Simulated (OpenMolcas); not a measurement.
# Dy²⁺ among point charges: CASSCF levels and susceptibility

How does a field of 4 point charges split the states of Dy²⁺, and what χT follows?

Method: state-averaged CASSCF, spin-orbit coupling by RASSI with atomic mean-field integrals. Code: OpenMolcas 26.06.

## Step 1: The atom as given

```
Species                           : Dy²⁺ (dysprosium, Z = 66, 64 electrons)
Basis                             : ANO-RCC-VTZP [8s7p5d3f2g1h], 104 functions
Scalar Hamiltonian                : DKH2, point nucleus
Inactive shells                   : 1s 2s 2p 3s 3p 3d 4s 4p 4d 5s 5p
Active space                      : 10 electrons in 7 orbitals (4f)
Some configurations of this space : 4f¹⁰
Orbitals                          : optimised for the highest spin of each parity, averaged over all roots
```

The outer shells:

4f10
```
4f [↑↓][↑↓][↑↓][↑ ][↑ ][↑ ][↑ ]
```

The ion sits among 4 point charges of -2 e arranged as a tetrahedron (Td), 3.24 Å from the ion.

Each step is its own input file, run in one work folder so that later steps find the files of earlier ones. Labels, J, g values, rates, χT and fits are worked out afterwards by a script from the matrices that RASSI stores.

## Step 2: One- and two-electron integrals

a.inp reads:

```
&GATEWAY
Coord
1

Dy 0.0 0.0 0.0
Basis=ANO-RCC-VTZP
Group=NoSym
NoMove
AngMom=0.0 0.0 0.0
AMFI
XField
4 Angstrom 0
1.870615 1.870615 1.870615 -2.000000
1.870615 -1.870615 -1.870615 -2.000000
-1.870615 1.870615 -1.870615 -2.000000
-1.870615 -1.870615 1.870615 -2.000000
&SEWARD
```

Launch:

```bash
OMP_NUM_THREADS=1 MOLCAS_MEM=2252 MOLCAS_PROJECT=a pymolcas a.inp > a.log
```

What it wrote:

```text
Basis set label: DY.ANO-RCC...8S7P5D3F2G1H.

      Electronic valence basis set:
      ------------------
      Associated Effective Charge  66.000000 au
      Associated Actual Charge     66.000000 au
      Nuclear Model: Point charge

      Shell  nPrim  nBasis  Cartesian Spherical Contaminant
         s      25       8        X
         p      22       7        X
         d      15       5                 X
         f      11       3                 X
         g       4       2                 X
         h       2       1                 X
                  Relativistic Douglas-Kroll-Hess integrals:
                    - DKH order of Hamiltonian: 2
                    - DKH order of Properties : 0
                  Atomic mean-field integrals
```

## Step 3: Reference wave functions, quintets, 35 roots

a.inp reads:

```
&RASSCF
FileOrb=start.orb
Symmetry=1
Spin=5
nActEl=10 0 0
Inactive=27
Ras2=7
CIRoot=35 35 1
SDav=35
CIMx=300
Iter=120 100
PrWF=0.3
OrbListing=Nothing
MaxOrb=0
>>> COPY $Project.JobIph JOB001
```

start.orb holds the contracted functions of the basis, ordered by shell, or the orbitals of the step before.

What it wrote (excerpt; [...] marks lines left out):

```text
[...]
      Number of active orbitals                  7
[...]
      Spin quantum number                      2.0
[...]
      Active orbitals                            7
[...]
      Number of CSFs                            35
      Number of root(s) required                35
[...]
      Convergence after 14 iterations
[...]
      Natural orbitals and occupation numbers for root  1
      sym 1:   1.497035   1.206790   1.497035   1.497035   1.434035   1.434035   1.434035
      Natural orbitals and occupation numbers for root  2
      sym 1:   1.516976   1.341492   1.235475   1.565057   1.478207   1.665752   1.197040
      Natural orbitals and occupation numbers for root  3
      sym 1:   1.535693   1.324381   1.737816   1.620742   1.113484   1.213059   1.454825
::    RASSCF root number  1 Total energy: -12148.38807371
::    RASSCF root number  2 Total energy: -12148.38805097
::    RASSCF root number  3 Total energy: -12148.38805097
[...]
::    RASSCF root number 27 Total energy: -12148.27101328
::    RASSCF root number 28 Total energy: -12148.27079680
::    RASSCF root number 29 Total energy: -12148.27079680
::    RASSCF root number 30 Total energy: -12148.27079680
```

## Step 4: Reference wave functions, triplets, 162 roots

a.inp reads:

```
&RASSCF
FileOrb=start.orb
Symmetry=1
Spin=3
nActEl=10 0 0
Inactive=27
Ras2=7
CIRoot=162 162 1
SDav=210
CIMx=300
Iter=120 100
PrWF=0.3
OrbListing=Nothing
MaxOrb=0
CIOnly
>>> COPY $Project.JobIph JOB002
```

Launch:

```bash
OMP_NUM_THREADS=1 MOLCAS_MEM=2252 MOLCAS_PROJECT=a pymolcas a.inp > a.log
```

What it wrote (excerpt; [...] marks lines left out):

```text
[...]
      Number of active orbitals                  7
[...]
      Spin quantum number                      1.0
[...]
      Active orbitals                            7
[...]
      Number of CSFs                           210
      Number of root(s) required               162
[...]
      Natural orbitals and occupation numbers for root  1
      sym 1:   1.444276   1.461521   1.401884   1.444276   1.401884   1.401884   1.444276
      Natural orbitals and occupation numbers for root  2
      sym 1:   1.403742   1.440851   1.454563   1.420361   1.402613   1.413975   1.463893
      Natural orbitals and occupation numbers for root  3
      sym 1:   1.453914   1.412470   1.466213   1.404613   1.420224   1.437313   1.405252
::    RASSCF root number  1 Total energy: -12148.29977373
::    RASSCF root number  2 Total energy: -12148.29976365
::    RASSCF root number  3 Total energy: -12148.29976365
[...]
::    RASSCF root number 27 Total energy: -12148.26567484
::    RASSCF root number 28 Total energy: -12148.26567484
::    RASSCF root number 29 Total energy: -12148.26567484
::    RASSCF root number 30 Total energy: -12148.26567232
```

CIOnly: the orbitals of an earlier block are kept, and only the CI is solved.

## Step 5: Reference wave functions, singlets, 162 roots

a.inp reads:

```
&RASSCF
FileOrb=start.orb
Symmetry=1
Spin=1
nActEl=10 0 0
Inactive=27
Ras2=7
CIRoot=162 162 1
SDav=196
CIMx=300
Iter=120 100
PrWF=0.3
OrbListing=Nothing
MaxOrb=0
CIOnly
>>> COPY $Project.JobIph JOB003
```

What it wrote (excerpt; [...] marks lines left out):

```text
[...]
      Number of active orbitals                  7
[...]
      Spin quantum number                      0.0
[...]
      Active orbitals                            7
[...]
      Number of CSFs                           196
      Number of root(s) required               162
[...]
      Natural orbitals and occupation numbers for root  1
      sym 1:   1.259687   1.321591   1.251247   1.475492   1.668657   1.426312   1.597014
      Natural orbitals and occupation numbers for root  2
      sym 1:   1.621009   1.578328   1.288484   1.303423   1.249294   1.362448   1.597014
      Natural orbitals and occupation numbers for root  3
      sym 1:   1.234303   1.252356   1.359108   1.794309   1.552575   1.376092   1.431258
::    RASSCF root number  1 Total energy: -12148.24578886
::    RASSCF root number  2 Total energy: -12148.24578886
::    RASSCF root number  3 Total energy: -12148.24578720
[...]
::    RASSCF root number 27 Total energy: -12148.21719518
::    RASSCF root number 28 Total energy: -12148.21711537
::    RASSCF root number 29 Total energy: -12148.21711537
::    RASSCF root number 30 Total energy: -12148.21711537
```

CIOnly: the orbitals of an earlier block are kept, and only the CI is solved.

## Step 6: RASSI: spin-orbit coupling between the states

a.inp reads:

```
&RASSI
NrOfJobIphs=3 32 106 31
1 2 3 4 5 6 7 8 9 10 11 12 13 14 15 16 17 18 19 20 21 22 23 24 25 26 27
28 29 30 31 32
1 2 3 4 5 6 7 8 9 10 11 12 13 14 15 16 17 18 19 20 21 22 23 24 25 26 27
28 29 30 31 32 33 34 35 36 37 38 39 40 41 42 43 44 45 46 47 48 49 50 51
52 53 54 55 56 57 58 59 60 61 62 63 64 65 66 67 68 69 70 71 72 73 74 75
76 77 78 79 80 81 82 83 84 85 86 87 88 89 90 91 92 93 94 95 96 97 98 99
100 101 102 103 104 105 106
1 2 3 4 5 6 7 8 9 10 11 12 13 14 15 16 17 18 19 20 21 22 23 24 25 26 27
28 29 30 31
IphNames
JOB001
JOB002
JOB003
EJob
SpinOrbit
DIPRint=1.0
SOCoupling=1000.0
Subsets=2
Property=9
'ANGMOM' 1 'ANGMOM' 2 'ANGMOM' 3 'MLTPL  1' 1 'MLTPL  1' 2 'MLTPL  1' 3
'AMFI' 1 'AMFI' 2 'AMFI' 3
SOProperty=3
'ANGMOM' 1 'ANGMOM' 2 'ANGMOM' 3
```

What it wrote:

```text
SPIN-FREE ENERGIES:
  (Shifted by EMIN (a.u.) =     -12148.3880737082)

 SF State       Relative EMIN(au)   Rel lowest level(eV)    D:o, cm**(-1)      L_eff

     1             0.0000000000        0.0000000000              0.0000         6.0
     2             0.0000227375        0.0006187198              4.9903         6.0
     3             0.0000227375        0.0006187198              4.9903         6.0
     4             0.0000227375        0.0006187198              4.9903         6.0
     5             0.0000284052        0.0007729458              6.2342         6.0
     6             0.0000284052        0.0007729458              6.2342         6.0
     7             0.0000284052        0.0007729458              6.2342         6.0
     8             0.0001807162        0.0049175392             39.6626         6.0
     9             0.0001807162        0.0049175392             39.6626         6.0
    10             0.0001936831        0.0052703854             42.5085         6.0
    11             0.0001936831        0.0052703854             42.5085         6.0
    12             0.0001936831        0.0052703854             42.5085         6.0
    13             0.0002167352        0.0058976651             47.5679         6.0
    14             0.0743887140        2.0242200290          16326.4356         3.0
    15             0.0744862359        2.0268737364          16347.8392         3.0
    16             0.0744862359        2.0268737364          16347.8392         3.0
    17             0.0744862359        2.0268737364          16347.8392         3.0
    18             0.0745279289        2.0280082585          16356.9897         0.0
    19             0.0746180861        2.0304615611          16376.7769         3.0
    20             0.0746180861        2.0304615611          16376.7769         3.0
    21             0.0746180861        2.0304615611          16376.7769         3.0
    33             0.0882999816        2.4027649042          19379.6059         7.0
    34             0.0883100617        2.4030391993          19381.8182         7.0
    35             0.0883100617        2.4030391993          19381.8182         7.0
    36             0.0883100617        2.4030391993          19381.8182         7.0
    37             0.0883134294        2.4031308374          19382.5574         7.0
    38             0.0883134294        2.4031308374          19382.5574         7.0
    39             0.0883134294        2.4031308374          19382.5574         7.0
    40             0.0883237574        2.4034118766          19384.8241         7.0
    41             0.0883237574        2.4034118766          19384.8241         7.0
    42             0.0883462312        2.4040234215          19389.7565         7.0
    43             0.0883462312        2.4040234215          19389.7565         7.0
    44             0.0883462312        2.4040234215          19389.7565         7.0
    45             0.0883638289        2.4045022777          19393.6188         7.0
    46             0.0883638289        2.4045022777          19393.6188         7.0
    47             0.0883638289        2.4045022777          19393.6188         7.0
    48             0.1128920633        3.0719495381          24776.9440         5.0
    49             0.1128920633        3.0719495381          24776.9440         5.0
    50             0.1128920633        3.0719495381          24776.9440         5.0
    51             0.1129044707        3.0722871620          24779.6671         5.0
Eigenvalues of complex Hamiltonian:
   -----------------------------------
  (Shifted by EMIN (a.u.) =     -12148.3880737082)

 SO State       Relative EMIN(au)   Rel lowest level(eV)    D:o, cm**(-1)     J-value

     1            -0.0302090418        0.0000000000              0.0000         6.3
     2            -0.0302090418        0.0000000000              0.0000         6.7
     3            -0.0302090418        0.0000000000              0.0000         6.4
     4            -0.0302066337        0.0000655291              0.5285         6.0
     5            -0.0302066337        0.0000655291              0.5285         6.9
     6            -0.0301754174        0.0009149691              7.3797         6.0
     7            -0.0301754174        0.0009149691              7.3797         6.4
     8            -0.0301754174        0.0009149691              7.3797         7.0
     9            -0.0301694932        0.0010761724              8.6799         7.0
    10            -0.0301694932        0.0010761724              8.6799         6.2
    11            -0.0301694932        0.0010761723              8.6799         6.2
    12            -0.0300598371        0.0040600693             32.7467         6.4
    13            -0.0300535628        0.0042307997             34.1237         7.8
    14            -0.0300535628        0.0042307997             34.1237         7.8
    15            -0.0300535628        0.0042307997             34.1237         2.4
    16            -0.0300507584        0.0043071134             34.7392         7.2
    17            -0.0300507584        0.0043071134             34.7392         5.6
    18            -0.0107656615        0.5290813313           4267.3287         5.8
    19            -0.0107656615        0.5290813313           4267.3287         5.7
    20            -0.0107656615        0.5290813313           4267.3287         5.5
    21            -0.0107501868        0.5295024202           4270.7250         5.5
    22            -0.0107501868        0.5295024203           4270.7250         5.7
    23            -0.0107420517        0.5297237878           4272.5105         5.1
    24            -0.0107420517        0.5297237878           4272.5105         6.3
    25            -0.0107420517        0.5297237878           4272.5105         5.5
    26            -0.0107286821        0.5300875941           4275.4448         5.6
    27            -0.0106723652        0.5316200534           4287.8049         5.2
    28            -0.0106723652        0.5316200534           4287.8049         6.2
    29            -0.0106723652        0.5316200534           4287.8049         5.5
    30            -0.0106683732        0.5317286822           4288.6810         6.8
    31            -0.0106683732        0.5317286822           4288.6810         5.0
    32            -0.0106683732        0.5317286823           4288.6810         4.9
    33             0.0036056901        0.9201457321           7421.4758         4.8
    34             0.0036149768        0.9203984351           7423.5140         4.8
    35             0.0036149768        0.9203984352           7423.5140         4.8
    36             0.0036149768        0.9203984351           7423.5140         4.8
    37             0.0036265275        0.9207127464           7426.0491         4.5
    38             0.0036265275        0.9207127464           7426.0491         5.4
    39             0.0036265275        0.9207127465           7426.0491         4.4
    40             0.0036584324        0.9215809230           7433.0514         4.8
    41             0.0036778101        0.9221082177           7437.3043         5.2
Weights of the five most important spin-orbit-free states for each spin-orbit state.

 SO State  Total energy (au)           Spin-free states, spin, and weights
 -------------------------------------------------------------------------------------------------------
    1        -0.030209       1 2.0  0.2599    3 2.0  0.1844    2 2.0  0.1785    4 2.0  0.0984    7 2.0  0.0739
    2        -0.030209       1 2.0  0.2599    2 2.0  0.2037    3 2.0  0.1347    4 2.0  0.1230    7 2.0  0.0607
    3        -0.030209       1 2.0  0.2599    4 2.0  0.2400    3 2.0  0.1422    2 2.0  0.0792    5 2.0  0.0731
    4        -0.030207       1 2.0  0.2323    4 2.0  0.1723    2 2.0  0.1425    7 2.0  0.1050    3 2.0  0.0825
    5        -0.030207       1 2.0  0.2323    3 2.0  0.1824    2 2.0  0.1224    5 2.0  0.0974    4 2.0  0.0926
    6        -0.030175       6 2.0  0.2529    7 2.0  0.1614    5 2.0  0.1388    2 2.0  0.0728    8 2.0  0.0675
    7        -0.030175       7 2.0  0.2161    5 2.0  0.1693    6 2.0  0.1678    4 2.0  0.0825   10 2.0  0.0643
    8        -0.030175       5 2.0  0.2450    7 2.0  0.1757    6 2.0  0.1324    3 2.0  0.0823    9 2.0  0.0733
    9        -0.030169       4 2.0  0.1832    7 2.0  0.1397    6 2.0  0.1132    5 2.0  0.1061    3 2.0  0.0871
   10        -0.030169       3 2.0  0.1605    5 2.0  0.1355    6 2.0  0.1158    7 2.0  0.1077    2 2.0  0.0964
   11        -0.030169       2 2.0  0.1739    6 2.0  0.1300    5 2.0  0.1174    7 2.0  0.1116    3 2.0  0.0971
   12        -0.030060       8 2.0  0.2415    9 2.0  0.2415   10 2.0  0.1544   12 2.0  0.1544   11 2.0  0.1544
```

These steps took 83 s in all on 1 thread, shared host.

Spin-free states, with their symmetry labels:

```tsv
state	degeneracy	E (cm-1)	free-ion L (%)
5A1	1	0	I (100)
5T1	3	5	I (100)
5T2	3	6	I (100)
5E	2	40	I (100)
5T2	3	43	I (100)
5A2	1	48	I (100)
5A2	1	16326	F (100)
5T2	3	16348	F (100)
5A1	1	16357	S (100)
5T1	3	16377	F (100)
3A2	1	19380	K (100)
3T2	3	19382	K (100)
3T1	3	19383	K (100)
3E	2	19385	K (100)
3T1	3	19390	K (100)
3T2	3	19394	K (100)
3T1	3	24777	H (100)
3E	2	24780	H (100)
3T2	3	24807	H (100)
3T1	3	24811	H (100)
5A1	1	25628	G (100)
5T1	3	25665	G (100)
5E	2	25692	G (100)
5T2	3	25739	G (100)
```

With spin-orbit coupling:

| E (cm-1) | Degeneracy | Label | 2S+1 | J | abs mJ (%) |
| --- | --- | --- | --- | --- | --- |
| 0.0 | 3 | T2 | 5 | 8.00 | 5 (49) |
| 0.5 | 2 | E | 5 | 8.00 | 6 (50) |
| 7.4 | 3 | T2 | 5 | 8.00 | 7 (37) |
| 8.7 | 3 | T1 | 5 | 8.00 | 4 (33) |
| 32.7 | 1 | A1 | 5 | 8.00 | 0 (52) |
| 34.1 | 3 | T1 | 5 | 8.00 | 1 (44) |
| 34.7 | 2 | E | 5 | 8.00 | 2 (50) |
| 4267 | 3 | T1 | 5 | 7.00 | 5 (55) |
| 4271 | 2 | E | 5 | 7.00 | 4 (50) |
| 4273 | 3 | T2 | 5 | 7.00 | 3 (48) |
| 4275 | 1 | A2 | 5 | 7.00 | 2 (54) |
| 4288 | 3 | T2 | 5 | 7.00 | 7 (33) |
| 4289 | 3 | T1 | 5 | 7.00 | 7 (34) |
| 7421 | 1 | A1 | 5 | 6.00 | 4 (87) |
| 7424 | 3 | T1 | 5 | 6.00 | 4 (33) |
| 7426 | 3 | T2 | 5 | 6.00 | 5 (38) |
| 7433 | 1 | A2 | 5 | 6.00 | 2 (69) |
| 7437 | 3 | T2 | 5 | 6.00 | 1 (54) |
| 7438 | 2 | E | 5 | 6.00 | 0 (44) |
| 9797 | 3 | T1 | 5 | 5.00 | 3 (58) |
| 9799 | 2 | E | 5 | 5.00 | 2 (50) |
| 9807 | 3 | T2 | 5 | 5.00 | 2 (33) |
| 9812 | 3 | T1 | 5 | 5.00 | 5 (35) |
| 11641 | 3 | T2 | 5 | 4.00 | 3 (58) |

The table of states holds 24 of 68 computed; the rest, higher up, is left out.

Powder χT (cm³ K/mol): 11.66 at 2 K, 12.83 at 5 K, 13.40 at 10 K, 13.71 at 20 K, 13.89 at 50 K, 13.93 at 100 K, 13.94 at 150 K, 13.95 at 200 K, 13.95 at 250 K, 13.96 at 300 K.

Stevens parameters of the J = 8 multiplet, 35 cm⁻¹ wide (cm⁻¹): B40 = 7.991e-04, B44 = 3.995e-03, B60 = 1.108e-06, B64 = -2.326e-05.

## Step 7: Summary of results

| quantity | value |
| --- | --- |
| method | CASSCF |
| spin-free ground state | 5A1, 1-fold in its orbital part |
| first state of the same spin within the active space | 5T1 at 4.99 cm⁻¹ |
| lowest level | 3-fold T2 |
| next level | 0.5 cm⁻¹ |
| χT at 300 K | 13.96 cm³ K/mol |
| effective moment at 300 K | 10.56 μB |

The spin-free ground state (5A1) comes to 100 % from free-ion I terms and keeps the highest spin of the shell. The triplets, singlets rest on orbitals optimised for another spin in at least one step, which raises them against the optimised states. Not all states of the active space went into the spin-orbit step. High states of lower spin are left out of the spin-orbit mixing, and CASSCF puts spin-flip levels too high. This is an electrostatic model: the charges have no orbitals.
